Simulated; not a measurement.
# C₂H₁₀BNO: single points with varied inputs, part 2 of 2

Gaussian basis; the settings change from run to run.

## 6. HSE06/cc-pVTZ-DK

This run has charge -1, multiplicity 2, D3(BJ) dispersion, relativity set to none, high accuracy.

The input, in.yaml:

```yaml
crystal:
  periodic: [false, false, false]
  atoms:
    - {symbol: C, position_ang: [-1.534557, 0.068996, 0.486432]}
    - {symbol: B, position_ang: [-0.069748, 0.291689, -0.140467]}
    - {symbol: C, position_ang: [1.130817, 0.492700, 0.915534]}
    - {symbol: N, position_ang: [0.269606, -1.196579, -0.924985]}
    - {symbol: O, position_ang: [-0.087038, 1.223968, -1.243299]}
    - {symbol: H, position_ang: [-1.841026, 0.969200, 1.027719]}
    - {symbol: H, position_ang: [-1.591100, -0.760434, 1.201979]}
    - {symbol: H, position_ang: [-2.297645, -0.101401, -0.283132]}
    - {symbol: H, position_ang: [0.982905, 1.421877, 1.475582]}
    - {symbol: H, position_ang: [2.119545, 0.567494, 0.440405]}
    - {symbol: H, position_ang: [1.194278, -0.307201, 1.662407]}
    - {symbol: H, position_ang: [0.185853, -1.998884, -0.309774]}
    - {symbol: H, position_ang: [1.202905, -1.183371, -1.323459]}
    - {symbol: H, position_ang: [-0.396418, -1.292594, -1.685196]}
    - {symbol: H, position_ang: [0.709720, 1.753741, -1.270347]}
basis:
  gaussian: {orbitals: cc-pVTZ-DK}
total_charge: -1
magnetization: {spin_polarized: true, initial_magnetization: 1}
hamiltonian: {xc: {name: HSE06}, dispersion: d3bj, pseudopotentials: {relativity: none}}
accuracy: high
```

Command:

```
$ dft run in.yaml --threads 4 --pin off --events-out ev --progress --plain --max-ram 10444MiB
```

Standard output:

```text
Functional definition: HSE06
  name "HSE06"
  cite "Heyd, Scuseria & Ernzerhof, J. Chem. Phys. 118, 8207 (2003) doi:10.1063/1.1564060"
  cite "Krukau, Vydrov, Izmaylov & Scuseria, J. Chem. Phys. 125, 224106 (2006) doi:10.1063/1.2404663"
  cite "Heyd & Scuseria, J. Chem. Phys. 120, 7274 (2004) doi:10.1063/1.1668634"
  cite "Ernzerhof & Perdew, J. Chem. Phys. 109, 3313 (1998) doi:10.1063/1.476928"
  cite "Perdew, Burke & Ernzerhof, Phys. Rev. Lett. 77, 3865 (1996) doi:10.1103/PhysRevLett.77.3865"
  parent pbe
  parameter a = 0.25
  parameter omega = 0.11/bohr
  # The whole range is PBE's own exchange, as in plane waves. The composition of these papers is wPBEh.
  exchange = pbe_x - a*pbe_x_sr(omega) + a*exact_x_sr(omega)
  correlation = pbe_c
5333 factors; integrals over basis functions are off by at most 1.1e-8 eV
119 factors; integrals over basis functions are off by at most 1.9e-9 eV
mean field evaluation 1: about -6435.7914 eV, gradient 4.7e1 eV
mean field evaluation 2: about -6427.3642 eV, gradient 6.2e1 eV
mean field evaluation 4: about -6445.2641 eV, gradient 3.1e0 eV
mean field evaluation 8: about -6445.3588 eV, gradient 8.5e-2 eV
mean field evaluation 16: about -6445.3588 eV, gradient 3.2e-4 eV
mean field -6445.35881408 eV, -236.8625675963 hartree, gradient 9.0e-8 eV, S^2 0.750752; 1 other end points of the search recorded, 0 dependent functions left out
reference -6445.35881855 eV, -236.8625677605 hartree; 22, 21 occupied and 268, 269 virtual orbitals, 5333 factors
WARN: the results are in doubt because the basis set is contracted for relativity, which is off
Total energy: -6445.53894811 eV, -236.8691873997 hartree
In doubt: the basis set is contracted for relativity, which is off
```

Wall time 27 s (4 threads of Intel Xeon Platinum 8488C, shared host); peak memory 3.2 GiB.

⟨S²⟩ 0.751. The log holds a warning on this run.

## 7. SVWN5/def2-SVP

Set apart from the defaults: density fitting with def2-universal-jkfit.

in.yaml, as its differences from that of step 6:

```diff
@@ -19,6 +19,3 @@
 basis:
-  gaussian: {orbitals: cc-pVTZ-DK}
-total_charge: -1
-magnetization: {spin_polarized: true, initial_magnetization: 1}
-hamiltonian: {xc: {name: HSE06}, dispersion: d3bj, pseudopotentials: {relativity: none}}
-accuracy: high
+  gaussian: {orbitals: def2-SVP, fitting: {mean_field: def2-universal-jkfit}}
+hamiltonian: {xc: {name: SVWN5}}
```

Launched as before.

Standard output:

```text
Functional definition: SVWN5
  name "SVWN5"
  cite "Dirac, Proc. Camb. Phil. Soc. 26, 376 (1930) doi:10.1017/S0305004100016108"
  cite "Slater, Phys. Rev. 81, 385 (1951) doi:10.1103/PhysRev.81.385"
  cite "Vosko, Wilk & Nusair, Can. J. Phys. 58, 1200 (1980) doi:10.1139/p80-159"
  exchange = slater_x
  correlation = vwn5_c
559 factors; integrals over basis functions are off by at most 2.4e-1 eV
mean field evaluation 1: about -6370.4814 eV, gradient 9.8e1 eV
mean field evaluation 2: about -6308.5515 eV, gradient 1.8e2 eV
mean field evaluation 4: about -6391.4999 eV, gradient 1.5e1 eV
mean field evaluation 8: about -6391.9430 eV, gradient 3.2e-1 eV
mean field evaluation 16: about -6391.9432 eV, gradient 4.5e-5 eV
mean field -6391.94320315 eV, -234.8995801012 hartree, gradient 4.5e-5 eV, S^2 0.000000; 0 other end points of the search recorded, 0 dependent functions left out
reference -6391.94323597 eV, -234.8995813073 hartree; 21, 21 occupied and 99, 99 virtual orbitals, 559 factors
Total energy: -6391.94323597 eV, -234.8995813073 hartree
```

Run time: 0.45 s. Hardware: 4 threads of Intel Xeon Platinum 8488C, shared host.

## 8. RPBE/x2c-TZVPPall

in.yaml, as its differences from that of step 7:

```diff
@@ -19,3 +19,4 @@
 basis:
-  gaussian: {orbitals: def2-SVP, fitting: {mean_field: def2-universal-jkfit}}
-hamiltonian: {xc: {name: SVWN5}}
+  gaussian: {orbitals: x2c-TZVPPall}
+hamiltonian: {xc: {name: RPBE}}
+output: {forces: true}
```

Launched as before.

Standard output:

```text
Functional definition: RPBE
  name "RPBE"
  cite "Hammer, Hansen & Nørskov, Phys. Rev. B 59, 7413 (1999) doi:10.1103/PhysRevB.59.7413"
  cite "Perdew, Burke & Ernzerhof, Phys. Rev. Lett. 77, 3865 (1996) doi:10.1103/PhysRevLett.77.3865"
  parameter kappa = 0.804
  parameter beta = 0.06672455060314922
  exchange = rpbe_x(kappa = kappa, mu = beta*pi^2/3)
  correlation = pbe_c(beta = beta)
1426 factors; their error is unknown
mean field evaluation 1: about -6434.7989 eV, gradient 1.1e2 eV
mean field evaluation 2: about -6334.9308 eV, gradient 2.1e2 eV
mean field evaluation 4: about -6458.0730 eV, gradient 1.9e1 eV
mean field evaluation 8: about -6458.7075 eV, gradient 3.0e-1 eV
mean field evaluation 16: about -6458.6884 eV, gradient 2.3e-3 eV
mean field -6458.68844382 eV, -237.3524224540 hartree, gradient 2.6e-5 eV, S^2 0.000000; 0 other end points of the search recorded, 0 dependent functions left out
the calculation of the forces begins
reference -6458.68849022 eV, -237.3524241593 hartree; 21, 21 occupied and 274, 274 virtual orbitals, 1426 factors
Total energy: -6458.68849022 eV, -237.3524241593 hartree
Relativity: scalar
Atom 0 at    -1.534557     0.068996     0.486432 Å, force    -0.111205    -0.020632     0.049861 eV/Å
Atom 1 at    -0.069748     0.291689    -0.140467 Å, force     0.050994    -0.076771     0.234319 eV/Å
Atom 2 at     1.130817     0.492700     0.915534 Å, force     0.066818     0.001452     0.080547 eV/Å
Atom 3 at     0.269606    -1.196579    -0.924985 Å, force    -0.007759     0.012640     0.036082 eV/Å
Atom 4 at    -0.087038     1.223968    -1.243299 Å, force    -0.428907     0.236395    -0.510870 eV/Å
Atom 5 at    -1.841026     0.969200     1.027719 Å, force    -0.091729     0.197350     0.130144 eV/Å
Atom 6 at    -1.591100    -0.760434     1.201979 Å, force    -0.044369    -0.182388     0.165476 eV/Å
Atom 7 at    -2.297645    -0.101401    -0.283132 Å, force    -0.204190    -0.042199    -0.155641 eV/Å
Atom 8 at     0.982905     1.421877     1.475582 Å, force    -0.012345     0.207968     0.142831 eV/Å
Atom 9 at     2.119545     0.567494     0.440405 Å, force     0.239237     0.020447    -0.083851 eV/Å
Atom 10 at     1.194278    -0.307201     1.662407 Å, force     0.045585    -0.172128     0.193970 eV/Å
Atom 11 at     0.185853    -1.998884    -0.309774 Å, force    -0.016811    -0.321427     0.177767 eV/Å
Atom 12 at     1.202905    -1.183371    -1.323459 Å, force     0.318057    -0.041716    -0.157577 eV/Å
Atom 13 at    -0.396418    -1.292594    -1.685196 Å, force    -0.198825    -0.086677    -0.271764 eV/Å
Atom 14 at     0.709720     1.753741    -1.270347 Å, force     0.395449     0.267688    -0.031296 eV/Å
Dipole moment:     0.407806    -0.755890    -0.302959 e Å
```

Wall time 3.1 s (4 threads of Intel Xeon Platinum 8488C, shared host).

Largest force 0.708 eV/Å, dipole 4.37 D.

## 9. r2SCAN/def2-mTZVP

Set apart from the defaults: atoms shaken by 0.08 Å, high accuracy.

The input, in.yaml:

```yaml
crystal:
  periodic: [false, false, false]
  atoms:
    - {symbol: C, position_ang: [-1.452233, 0.086574, 0.506737]}
    - {symbol: B, position_ang: [-0.110502, 0.337221, -0.139556]}
    - {symbol: C, position_ang: [1.051718, 0.407767, 0.830294]}
    - {symbol: N, position_ang: [0.331799, -1.229810, -1.003315]}
    - {symbol: O, position_ang: [-0.009703, 1.285464, -1.331120]}
    - {symbol: H, position_ang: [-1.703268, 0.958793, 1.192856]}
    - {symbol: H, position_ang: [-1.618384, -0.770655, 1.192380]}
    - {symbol: H, position_ang: [-2.202750, -0.071847, -0.289958]}
    - {symbol: H, position_ang: [1.034131, 1.360221, 1.472443]}
    - {symbol: H, position_ang: [2.194269, 0.485829, 0.659352]}
    - {symbol: H, position_ang: [1.031465, -0.357397, 1.636134]}
    - {symbol: H, position_ang: [0.157406, -1.960686, -0.377140]}
    - {symbol: H, position_ang: [1.150806, -1.192392, -1.358456]}
    - {symbol: H, position_ang: [-0.411641, -1.216039, -1.773504]}
    - {symbol: H, position_ang: [0.607909, 1.748880, -1.265200]}
basis:
  gaussian: {orbitals: def2-mTZVP}
hamiltonian: {xc: {name: r2SCAN}}
accuracy: high
```

Same command.

Standard output:

```text
Functional definition: r2SCAN
  name "r2SCAN"
  cite "Furness, Kaplan, Ning, Perdew & Sun, J. Phys. Chem. Lett. 11, 8208 (2020) doi:10.1021/acs.jpclett.0c02405"
  cite "Furness, Kaplan, Ning, Perdew & Sun, J. Phys. Chem. Lett. 11, 9248 (2020) doi:10.1021/acs.jpclett.0c03077"
  parent r2scan
  parameter k0 = 0.174
  parameter k1 = 0.065
  parameter a1 = 4.9479
  exchange = r2scan_x(k0 = k0, k1 = k1, a1 = a1)
  correlation = r2scan_c
2812 factors; integrals over basis functions are off by at most 3.9e-9 eV
mean field evaluation 1: about -6425.6052 eV, gradient 1.1e2 eV
mean field evaluation 2: about -6389.0409 eV, gradient 1.6e2 eV
mean field evaluation 4: about -6447.6335 eV, gradient 1.3e1 eV
mean field evaluation 8: about -6447.9517 eV, gradient 7.5e-1 eV
mean field evaluation 16: about -6447.9527 eV, gradient 3.4e-5 eV
mean field -6447.95269201 eV, -236.9578908522 hartree, gradient 5.1e-8 eV, S^2 0.000000; 0 other end points of the search recorded, 0 dependent functions left out
reference -6447.95269302 eV, -236.9578908894 hartree; 21, 21 occupied and 109, 109 virtual orbitals, 2812 factors
Total energy: -6447.95269302 eV, -236.9578908894 hartree
```

Wall time 4.8 s (4 threads of Intel Xeon Platinum 8488C, shared host).

## 10. PBE-QIDH/6-31G*

Set apart from the defaults: high accuracy.

The input, in.yaml:

```yaml
crystal:
  periodic: [false, false, false]
  atoms:
    - {symbol: C, position_ang: [-1.534557, 0.068996, 0.486432]}
    - {symbol: B, position_ang: [-0.069748, 0.291689, -0.140467]}
    - {symbol: C, position_ang: [1.130817, 0.492700, 0.915534]}
    - {symbol: N, position_ang: [0.269606, -1.196579, -0.924985]}
    - {symbol: O, position_ang: [-0.087038, 1.223968, -1.243299]}
    - {symbol: H, position_ang: [-1.841026, 0.969200, 1.027719]}
    - {symbol: H, position_ang: [-1.591100, -0.760434, 1.201979]}
    - {symbol: H, position_ang: [-2.297645, -0.101401, -0.283132]}
    - {symbol: H, position_ang: [0.982905, 1.421877, 1.475582]}
    - {symbol: H, position_ang: [2.119545, 0.567494, 0.440405]}
    - {symbol: H, position_ang: [1.194278, -0.307201, 1.662407]}
    - {symbol: H, position_ang: [0.185853, -1.998884, -0.309774]}
    - {symbol: H, position_ang: [1.202905, -1.183371, -1.323459]}
    - {symbol: H, position_ang: [-0.396418, -1.292594, -1.685196]}
    - {symbol: H, position_ang: [0.709720, 1.753741, -1.270347]}
basis:
  gaussian: {orbitals: "6-31G*"}
hamiltonian: {xc: {name: PBE-QIDH}}
accuracy: high
```

Same command.

Standard output:

```text
Functional definition: PBE-QIDH
  name "PBE-QIDH"
  cite "Brémond, Sancho-García, Pérez-Jiménez & Adamo, J. Chem. Phys. 141, 031101 (2014) doi:10.1063/1.4890314"
  cite "Perdew, Burke & Ernzerhof, Phys. Rev. Lett. 77, 3865 (1996) doi:10.1103/PhysRevLett.77.3865"
  parameter a = 3^(-1/3)
  parameter c = 1/3
  exchange = (1 - a)*pbe_x + a*exact_x
  correlation = (1 - c)*pbe_c + c*(mp2_os + mp2_ss)
2338 factors; integrals over basis functions are off by at most 3.5e-9 eV
mean field evaluation 1: about -6428.4814 eV, gradient 5.3e1 eV
mean field evaluation 2: about -6428.5249 eV, gradient 5.3e1 eV
mean field evaluation 4: about -6434.2981 eV, gradient 3.7e0 eV
mean field evaluation 8: about -6434.3313 eV, gradient 1.8e-1 eV
mean field evaluation 16: about -6434.3313 eV, gradient 3.9e-5 eV
mean field -6434.33133912 eV, -236.4573153664 hartree, gradient 8.1e-8 eV, S^2 0.000000; 0 other end points of the search recorded, 0 dependent functions left out
5 core orbitals not correlated: weight in the atoms' cores, before any rotation towards them, 1.000 or more for the frozen orbitals, at most 0.000 for the correlated occupied ones
reference -6434.33133994 eV, -236.4573153963 hartree; 16, 16 occupied and 74, 74 virtual orbitals, 2338 factors
second order -21.59578722 eV of doubles, -0.00000000 eV of singles
Total energy: -6441.52993568 eV, -236.7218589103 hartree
```

Run time: 3.2 s. Hardware: 4 threads of Intel Xeon Platinum 8488C, shared host.

## 11. All runs side by side

```tsv
level	charge	multiplicity	geometry	functions	energy (eV)	time
CAM-B3LYP/pcseg-2	0	1	shaken	290	-6439.530	4.7 s
RPBE/def2-SVPD	0	1	relaxed, point charge	183	-6449.767	1.7 s
BLYP/ANO-RCC-VTZP	0	1	shaken	290	-6448.913	4.2 s
SVWN5/def2-SVPD	-1	2	relaxed	183	-6392.106	9 s
HSE06/cc-pVTZ-DK	-1	2	relaxed	290	-6445.539	27 s
SVWN5/def2-SVP	0	1	relaxed	120	-6391.943	0.45 s
RPBE/x2c-TZVPPall	0	1	relaxed	295	-6458.688	3.1 s
r2SCAN/def2-mTZVP	0	1	shaken	130	-6447.953	4.8 s
PBE-QIDH/6-31G*	0	1	relaxed	95	-6441.530	3.2 s
```

## 12. What came out

What follows sums up all 2 parts.

| quantity | value |
| --- | --- |
| runs | 9 |
| quickest | SVWN5/def2-SVP, 0.45 s |
| slowest | HSE06/cc-pVTZ-DK, 27 s |
| spread of total energies, same state and geometry | 66.7 eV |

**Reading.** Run time spans a factor of 60, from SVWN5/def2-SVP to HSE06/cc-pVTZ-DK. The jobs differ in tasks and options as well as level. The totals spread over 67 eV; they can't be compared across methods or bases. At the PBE0-D4/def2-TZVP geometry and in the same state, the sound runs without point charges leave forces up to 0.71 eV/Å (RPBE/x2c-TZVPPall), against 28.5 eV/Å where the atoms were moved.
